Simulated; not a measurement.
# Ge: energies, forces and stress near the listed structure, part 2 of 2

Aim: see how energy, forces, stress and gap of Ge answer to random distortions, further strains and shifts, distortions that keep the symmetry. Nothing is relaxed unless a step says so.

DFT PBE, scalar-relativistic, plane waves, PAW. Earlier steps stand in the parts before.

### Step 6. A distortion of lower symmetry

The change: strain xx, yy, zz, yz, xz, xy = +3.8, +4.3, +5.6, -0.2, +0.1, -0.4 %; atoms moved by 0.06 Å root mean square, at most 0.06 Å.

The input, input.yaml:

```yaml
crystal:
  lattice:
    - [4.1494941052, -0.0173095467, 0.0053167892]
    - [-2.0897375598, 3.6195321357, -0.0106210196]
    - [0.0087771727, -0.0151785693, 6.9656434262]
  atoms:
    - { symbol: Ge, position: [0.6664648824, 0.3361685311, 0.0539857696] }
    - { symbol: Ge, position: [0.3335351176, 0.6697036487, 0.5539857696] }
    - { symbol: Ge, position: [0.6664648824, 0.3302963513, 0.4460142304] }
    - { symbol: Ge, position: [0.3335351176, 0.6638314689, 0.9460142304] }
basis:
  ecutwfc: 420
kpoints:
  mp_grid: { grid: [10, 10, 6] }
hamiltonian:
  xc: pbe
scf:
  occupations: { method: gaussian, width: 0.1 }
output:
  forces: true
  stress: true
  eigenvalues: true
  populations: true
```

Started as:

```console
dft run input.yaml --threads 1 --pin off --max-ram 1331MiB --backend cpu --events-out ev --progress --plain --runs-dir out
```

Output, shortened:

```text
Warning: crystal.lattice misses the space group found at crystal.symmetry.tolerance 1.0e-5 in a digit that the deck types, which is why this is a warning: making the lattice exact moves one of its numbers by a whole unit of that number's last typed decimal, or more. The operation that it [...]
Warning: RAYON_NUM_THREADS=1 ignored (pool sized by the plan → 1); use --threads N
[...]
Pseudopotentials: kind: paw
Pseudopotential: Ge, paw, valence charge 14, recommended cutoff 420 eV (normal), Ge.paw
Functional definition: PBE
[...]
Crystal: 4 atoms, lattice volume = 104.366 Å³
Basis set: ecut = 420 eV, 2021 PW (Γ), exchange–correlation on 60×60×96 points (8 copies of the dense FFT grid, shifted against one another)
Bands: 34, of which v1, the nominal top of the filled ones, is band 28 counted from 1 (27 counted from 0)
Symmetry: 4 space group operations
Space group: C2/c (ITA 15), of the structure as read, at distance tolerance 4.7e-5 Å
k-points: 172 of 600
[...]
SCF iter   1: F=—  HF=-17179.609383 eV  |F-HF|=—  |Δ(HF+E_count)|=         —  Δρ=1.35e-3  dr2=2.96e-3  ethr=1.77e-3  ⟨swp⟩=5.7  Hψ=22241  notcnv=0
[...]
SCF iter   6: F=-17179.607810 eV  HF=-17179.607810 eV  |F-HF|=1.06e-7  |Δ(HF+E_count)|=   1.84e-6  Δρ=5.30e-6  dr2=3.65e-8  ethr=1.79e-10  ⟨swp⟩=6.2  Hψ=25696  notcnv=0
[...]
SCF converged after 6 iterations
Free energy (F): -17179.607810 eV
[...]
E sigma→0 (E₀):  -17179.607591 eV
Entropy (-TS):   -0.000437 eV (-0.109 meV/atom)
Fermi energy:    6.929445 eV
[...]
--- Forces (eV/Å), atoms counted from 1 ---
  atom   1  Ge     0.07678844    -0.21042862     0.84531227
  atom   2  Ge     0.14384229    -0.17171506     0.84531227
  atom   3  Ge    -0.14384229     0.17171506    -0.84531227
  atom   4  Ge    -0.07678844     0.21042862    -0.84531227
[...]
--- Stress (GPa, compression-positive) ---
       -2.150479       0.414708       0.031218
        0.414708      -2.629342      -0.054071
        0.031218      -0.054071      -6.380827
  P = ⅓ Tr σ = -3.7202 GPa (-37.202 kbar)
--- Band table (eV; the first three rows and the last of 172) ---
[...]
--- Löwdin populations: 4 sites ---
  site symbol       q [e]
     0     Ge     13.9804
     1     Ge     13.9804
     2     Ge     13.9804
     3     Ge     13.9804
  spilling = 0.001403 (of n_electrons = 56.000000)
```

Run time: 16 s. Hardware: 1 thread of an x86-64 CPU, shared host; peak memory 0.71 GiB.

Site by site:

| atom | Löwdin electrons |
| --- | --- |
| Ge1 | 13.98 |
| Ge2 | 13.98 |
| Ge3 | 13.98 |
| Ge4 | 13.98 |

### Step 7. Variant: xc revpbe, occupations.method tetrahedron, chi_scale 0.1, ecutwfc left out, width left out

Edit input.yaml of step 6 so:

```diff
@@ -10,4 +10,2 @@
     - { symbol: Ge, position: [0.3335351176, 0.6638314689, 0.9460142304] }
-basis:
-  ecutwfc: 420
 kpoints:
@@ -15,9 +13,9 @@
 hamiltonian:
-  xc: pbe
+  xc: revpbe
 scf:
-  occupations: { method: gaussian, width: 0.1 }
+  occupations: { method: tetrahedron }
+  initial_density: { chi_scale: 0.1 }
 output:
   forces: true
+  eigenvalues: true
   stress: true
-  eigenvalues: true
-  populations: true
```

Started as:

```console
dft run input.yaml --threads 1 --pin off --max-ram 1331MiB --backend cpu --events-out ev --progress --plain --runs-dir out
```

Output, shortened:

```text
Warning: output.forces, output.stress, relax.cell or npt_langevin: where a Kohn–Sham band that disperses or a degenerate level is filled in part under the method tetrahedron, the forces or the stress that this run publishes need not agree with its energy (scf.occupations.method in the [...]
Warning: crystal.lattice misses the space group found at crystal.symmetry.tolerance 1.0e-5 in a digit that the deck types, which is why this is a warning: making the lattice exact moves one of its numbers by a whole unit of that number's last typed decimal, or more. The operation that it [...]
Warning: RAYON_NUM_THREADS=1 ignored (pool sized by the plan → 1); use --threads N
[...]
[... 2 set-up lines as earlier in the session ...]
Functional definition: revPBE
[...]
Crystal: 4 atoms, lattice volume = 104.366 Å³
Basis set: ecut = 420 eV, 2021 PW (Γ), exchange–correlation on 60×60×96 points (8 copies of the dense FFT grid, shifted against one another)
Bands: 34, of which v1, the nominal top of the filled ones, is band 28 counted from 1 (27 counted from 0)
[... 2 set-up lines as earlier in the session ...]
k-points: 172 of 600
[...]
SCF iter   1: F=—  HF=-17195.986276 eV  |F-HF|=—  |Δ(HF+E_count)|=         —  Δρ=2.89e-2  dr2=7.19e-1  ethr=3.10e-3  ⟨swp⟩=6.1  Hψ=20754  notcnv=0
[...]
SCF iter   9: F=-17195.988939 eV  HF=-17195.988938 eV  |F-HF|=1.47e-7  |Δ(HF+E_count)|=   1.57e-6  Δρ=4.86e-6  dr2=3.31e-8  ethr=1.79e-10  ⟨swp⟩=7.2  Hψ=20141  notcnv=0
[...]
SCF converged after 9 iterations
Stability not checked: this state was not tested for a lower state beside it, because cold or Methfessel-Paxton smearing, or corrected tetrahedra, fill the levels in a way that the test cannot read (fill_not_monotonic; see scf.lower_state_search)
Free energy (F): -17195.988939 eV
[...]
E sigma→0 (E₀):  -17195.988939 eV
Entropy (-TS):   -0.000016 eV (-0.004 meV/atom)
Fermi energy:    7.005986 eV
[...]
--- Forces (eV/Å), atoms counted from 1 ---
  atom   1  Ge     0.07282043    -0.21739047     0.90603929
  atom   2  Ge     0.15185543    -0.17175960     0.90603929
  atom   3  Ge    -0.15185543     0.17175960    -0.90603929
  atom   4  Ge    -0.07282043     0.21739047    -0.90603929
[...]
--- Stress (GPa, compression-positive) ---
       -1.108117       0.415869       0.030343
        0.415869      -1.588321      -0.052556
        0.030343      -0.052556      -5.465510
  P = ⅓ Tr σ = -2.7206 GPa (-27.206 kbar)
--- Band table (eV; the first three rows and the last of 172) ---
[...]
```

Run time: 15 s. Hardware: 1 thread of an x86-64 CPU, shared host; peak memory 0.7 GiB.

| run | ending | energy change | pressure (GPa) | gap (eV) | force (eV/Å) | cycles | time |
| --- | --- | --- | --- | --- | --- | --- | --- |
| step 6 | converged | - | -3.7 | 0.00 | 0.87 | 6 | 16 s |
| variant | converged | not comparable | -2.7 | 0.00 | 0.93 | 9 | 15 s |

A change of functional puts the total energy on another scale; the pressure goes from -3.7 to -2.7 GPa and the largest force goes from 0.87 to 0.93 eV/Å. The smearing changed too.

### Step 8. Random moves and strain, cell strained

The change: strain xx, yy, zz, yz, xz, xy = +0.0, -0.8, -0.6, +0.2, -0.3, -0.1 %; atoms moved by 0.03 Å root mean square, at most 0.04 Å.

The input, input.yaml:

```yaml
crystal:
  lattice:
    - [3.9992248533, -0.0051968616, -0.0120727092]
    - [-2.0041130409, 3.4374325392, 0.0126834155]
    - [-0.0199301214, 0.0126708057, 6.5576038876]
  atoms:
    - { symbol: Ge, position: [0.6630572367, 0.3368659623, 0.060388892] }
    - { symbol: Ge, position: [0.3320290474, 0.6572039581, 0.5636498054] }
    - { symbol: Ge, position: [0.6709156169, 0.332140385, 0.4363714087] }
    - { symbol: Ge, position: [0.3339995432, 0.673792583, 0.9395898939] }
basis:
  ecutwfc: 420
kpoints:
  mp_grid: { grid: [10, 10, 6] }
hamiltonian:
  xc: pbe
scf:
  occupations: { method: gaussian, width: 0.1 }
output:
  forces: true
  stress: true
  eigenvalues: true
```

Started as:

```console
dft run input.yaml --threads 1 --pin off --max-ram 1331MiB --backend cpu --events-out ev --progress --plain --runs-dir out
```

Output, shortened:

```text
Warning: RAYON_NUM_THREADS=1 ignored (pool sized by the plan → 1); use --threads N
[...]
[... 3 set-up lines as earlier in the session ...]
[...]
Crystal: 4 atoms, lattice volume = 90.078 Å³
Basis set: ecut = 420 eV, 1763 PW (Γ), exchange–correlation on 54×54×90 points (8 copies of the dense FFT grid, shifted against one another)
Bands: 34, of which v1, the nominal top of the filled ones, is band 28 counted from 1 (27 counted from 0)
[... 1 set-up line as earlier in the session ...]
Space group: P1 (ITA 1), of the structure as read, at distance tolerance 4.5e-5 Å
k-points: 304 of 600 (time reversal used)
[...]
SCF iter   1: F=—  HF=-17179.790736 eV  |F-HF|=—  |Δ(HF+E_count)|=         —  Δρ=1.11e-3  dr2=1.30e-3  ethr=1.77e-3  ⟨swp⟩=5.6  Hψ=39539  notcnv=0
[...]
SCF iter   8: F=-17179.788812 eV  HF=-17179.788812 eV  |F-HF|=7.09e-8  |Δ(HF+E_count)|=   3.45e-8  Δρ=7.91e-6  dr2=6.09e-8  ethr=1.79e-10  ⟨swp⟩=4.8  Hψ=36106  notcnv=0
[...]
SCF converged after 8 iterations
Free energy (F): -17179.788812 eV
[...]
E sigma→0 (E₀):  -17179.788526 eV
Entropy (-TS):   -0.000572 eV (-0.143 meV/atom)
Fermi energy:    8.721962 eV
[...]
--- Forces (eV/Å), atoms counted from 1 ---
  atom   1  Ge     0.13981526     0.19449645     0.24708498
  atom   2  Ge     0.11659050     0.23586979    -0.00341144
  atom   3  Ge    -0.13875547    -0.21260546     0.00774482
  atom   4  Ge    -0.11765066    -0.21775993    -0.25141847
[...]
--- Stress (GPa, compression-positive) ---
        3.690160       0.129270       0.476436
        0.129270       4.461870       0.253041
        0.476436       0.253041       3.720427
  P = ⅓ Tr σ = 3.9575 GPa (39.575 kbar)
--- Band table (eV; the first three rows and the last of 304) ---
[...]
```

Wall time 37 s (1 thread of an x86-64 CPU, shared host); peak memory 0.92 GiB.

Sizes of the forces (eV/Å): Ge1 0.34, Ge2 0.26, Ge3 0.25, Ge4 0.35.

### Step 9. All points side by side

The summary covers parts 1 to 2.

| step | case | energy (meV/atom) | pressure (GPa) | largest force (eV/Å) | gap on the mesh (eV) |
| --- | --- | --- | --- | --- | --- |
|  | listed cell, run earlier | 0 | 2.9 | 0.01 | 0.00 |
| 2 | a random distortion, cell strained | +25.2* | -4.2 | 0.32 | 0.00 |
| 3 | a change within the space group | +324.5 | 4.1 | 1.76 | 0.00 |
| 5 | a distortion that keeps the symmetry | +327.2 | 2.4 | 1.70 | 0.00 |
| 6 | a distortion of lower symmetry | +55.3* | -3.7 | 0.87 | 0.00 |
| 8 | random moves and strain, cell strained | +10.0* | 4.0 | 0.35 | 0.00 |

Energies are counted from the listed cell, with the smearing taken to zero; a star marks another k mesh, which can shift energies by itself, so starred rows don't rank against the others. A gap of 0.00 means none on the mesh at this level.

In words: The listed cell carries 2.9 GPa and forces up to 0.01 eV/Å at this level, so it is not this functional's equilibrium. The comparable points lie above the listed cell. The costliest is step 5, at 327 meV/atom. Among the distorted cells of the listed formula and level the largest force, 1.76 eV/Å, comes in step 3, shared by 4 atoms. The distorted cells of the listed formula and level show no gap on the mesh.

Counted by bands, a gap of 0.02 eV stays open on the mesh in one run that reads as metallic: the smearing reaches across it. Real Ge has a narrow gap, which semilocal functionals close or nearly close; near the undistorted cell a metallic reading is the functional's, not the solid's.

Hardware for the timed runs behind this: one thread of Arm Neoverse V2 (where recorded). Some machines were shared, and the program was a development build.
